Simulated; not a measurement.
**C: a single-point run**

The task is a single-point run on C. The structure is shown as the input types it.

Program: an electronic-structure code. Level of theory: DFT, PBE, all-electron PAW with datasets made for the crystal, scalar-relativistic. These are calculated values, not measurements.

10 further runs of the same task are left out: 10 that didn't finish.

## 1. The system as given

Symmetry: P-1, No. 2, triclinic system. The conventional cell has a = 2.435 Å, b = 2.456 Å, c = 3.543 Å, α = 70.88°, β = 79.88°, γ = 60.87°. C (site symmetry 1) is surrounded by 3 C at 1.41 to 1.43 Å.

Coordinates:

```
CELL_PARAMETERS angstrom
0.05475 2.16048 3.36927
1.26148 0.04576 3.36028
1.24927 2.13928 0.03355
ATOMIC_POSITIONS crystal
C 0.16667 0.83333 0.16667
C 0.83333 0.16667 0.83333
```

## 2. The run

input.yaml

```yaml
crystal:
  lattice:
    - [0.05475, 2.16048, 3.36927]
    - [1.26148, 0.04576, 3.36028]
    - [1.24927, 2.13928, 0.03355]
  atoms:
    - { symbol: C, position: [0.16667, 0.83333, 0.16667] }
    - { symbol: C, position: [0.83333, 0.16667, 0.83333] }
kpoints:
  mp_grid: { grid: [18, 18, 18] }
scf:
  occupations: { method: fermi_dirac, width: 0.05 }
hamiltonian:
  xc: pbe
  pseudopotentials: { kind: all_electron, datasets: crystal }
output:
  forces: true
  stress: true
  eigenvalues: true
  efg: { contact_densities: true }
```

Launch:

```bash
$ dft run input.yaml --threads 1 --pin off --max-ram 3072MiB --backend cpu --events-out ev --progress --plain --runs-dir out
```

Output:

```text
hamiltonian.pseudopotentials.datasets: crystal makes datasets for this crystal and solves the spheres of its atoms anew in each pass: cutoff 620.0 eV, the density's 2480.0 eV; for an error of 0.50 meV an atom under PBE, 1.0 meV for the cell; an energy difference from a run of another recipe may be off by several times the error for the cell, under r2SCAN by more, where some 0.1 meV an atom stays at smaller errors; C in spheres of 0.699 Å, 4 of its electrons in bands
band count auto-derived: 9 (N_el = 8.0; filled up to band 4; 8 by the electrons, moments and atoms)
Engine: dft
Pseudopotentials: kind: all_electron
Pseudopotential: C, paw, valence charge 4, recommended cutoff 620 eV (normal), Koelling and Harmon's equation, gaussian nucleus
Functional definition: PBE
  parameter kappa = 0.804
  parameter beta = 0.06672455060314922
  exchange = pbe_x(kappa = kappa, mu = beta*pi^2/3)
  correlation = pbe_c(beta = beta)
Error: memory limit exceeded: the `scf loop` phase needs 4.25 GiB against the run's memory maximum of 3.00 GiB; largest carriers: site augmentations 3.19 GiB, ion tables 0.40 GiB, unmodelled-tail allowance 0.28 GiB, wavefunctions 0.24 GiB, plane-wave basis 0.12 GiB; this run sums exchange and correlation above basis.xc_grid: 1 (its plan line states the level, which a resume's fixed deck keeps): xc box scratch, where this phase holds it, is freed by typing basis.xc_grid: 1 where that is served, the dense box, on which forces and the stress change with where the atoms sit on the grid; above 1 it holds sets of fields, each of the dense FFT grid's size, one where xc_sum_sets_ram_shed is told, and more where that grid is small for the threads, which a lower --threads can ease, or where more sets divide its points along the first axis more evenly among the threads; basis.xc_grid: 2 can take less where it holds more than four sets; beside a kernel that the sum folds it holds no such fields, which stand under nonlocal-correlation fold; on files that bring a core charge a lower level frees more under converged xc re-evaluation or converged xc re-evaluation excess, where this phase holds it, and far more under ion tables or, behind the SCF, source scf tables, which hold that charge on the exchange–correlation grid, the cube of the level in points for each point of the dense grid (where the key is left out runs that use forces, runs that use the stress, dielectric runs by a finite field, finite-displacement phonons, runs of phonons.displacement_patterns under a GGA or a meta-GGA, phonons by method: dfpt, dielectric runs by the response, runs on support functions, runs on PAW files under a meta-GGA or a hybrid on one, runs at kind: all_electron or under a hybrid on a GGA, runs under a text's formulas of a gradient, and runs on PAW files that evaluate rPW86 or Becke's exchange or LYP's correlation can take a finer level, which can go by the root key accuracy; a number is taken as typed; a frozen pass over a finer state takes that state's level too); a lower level also moves a phonon response's frequencies, a U that a linear-response series measures and a field's Born charges, by the response (dielectric, § Limitations, in the input reference) or by a finite field; with basis.ecutrho_ratio left out a phonons.method: dfpt run under a GGA can take a denser grid at level 1, and more memory; under checkpoint.post_process_only, output.atomic_orbital_hamiltonian's pass stands at its saved state's level: that level is lowered only in the run that saves the state, and a lower --threads takes less chiefly on a dense grid that is small for the threads; these 9 bands are the automatic count; the count by the electrons, moments and atoms is 8; an scf.n_extra_bands on which a cell solves 8 bands in all can need less memory (or more, where it leaves more of the atoms' orbitals to be made) and can leave out the levels over it with their charge, which can shift the free energy and, with no warning, what is differenced from one; wavefunction blocks cannot be spilled: a run that solves its atoms' spheres anew in each pass reads every wavefunction block at once
with nothing else changed it takes a maximum of at least 4.26 GiB, with nothing to spare, and 4.68 GiB leaves up to a tenth: --max-ram 4.68GiB where that set the maximum, else more of the term that did, and with no share typed, where 4.68 GiB is over 0.88 of the host's memory or its container's limit, a share of 0.88 or more that holds the maximum too (--max-ram-frac F), where one does; The budget is ten elevenths of this run's memory maximum, which was set by `override`, `--max-ram`. Only more of that lifts it, as far as the next of its terms, where there is one: `probe`, the memory found free on the host or within its container's limit (plus what this process already holds); `hard-limit-fraction`, `--max-ram-frac`'s share of the host's memory or its container's limit, at most the whole. Or run on fewer --threads (every phase holds memory for each worker), or reduce the deck (k-points, bands, cutoff, basis.xc_grid; a resume cannot: its deck is fixed); --dry-run prints the memory plan (there is none under scf.eigensolver.kind: dense, nor of a phonons: deck that is refused for the q-mesh of its integrals; under relax.cell it leaves out what runs after the relaxation; the manual's page Python interface lists what else it leaves out, under The engine at run.memory_plan())
```

Wall time 0.94 s (1 thread of Arm Neoverse V2, shared host); peak memory 0.28 GiB.

## 3. Diagnosis

The program refused the input before any cycle. It says: «memory limit exceeded: the `scf loop` phase needs 4.25 GiB against the run's memory maximum of 3.00 GiB; largest carriers: site augmentations 3.19 GiB, ion tables 0.40 GiB, unmodelled-tail allowance 0.28 GiB ...»

The memory limit is under what the program plans for this job. It asks for 4.25 GiB, and 3.00 GiB are there.

What to do: raise the memory limit.

## 4. Outcome

```
quantity              value
  ending            refused
   cause  not enough memory
```

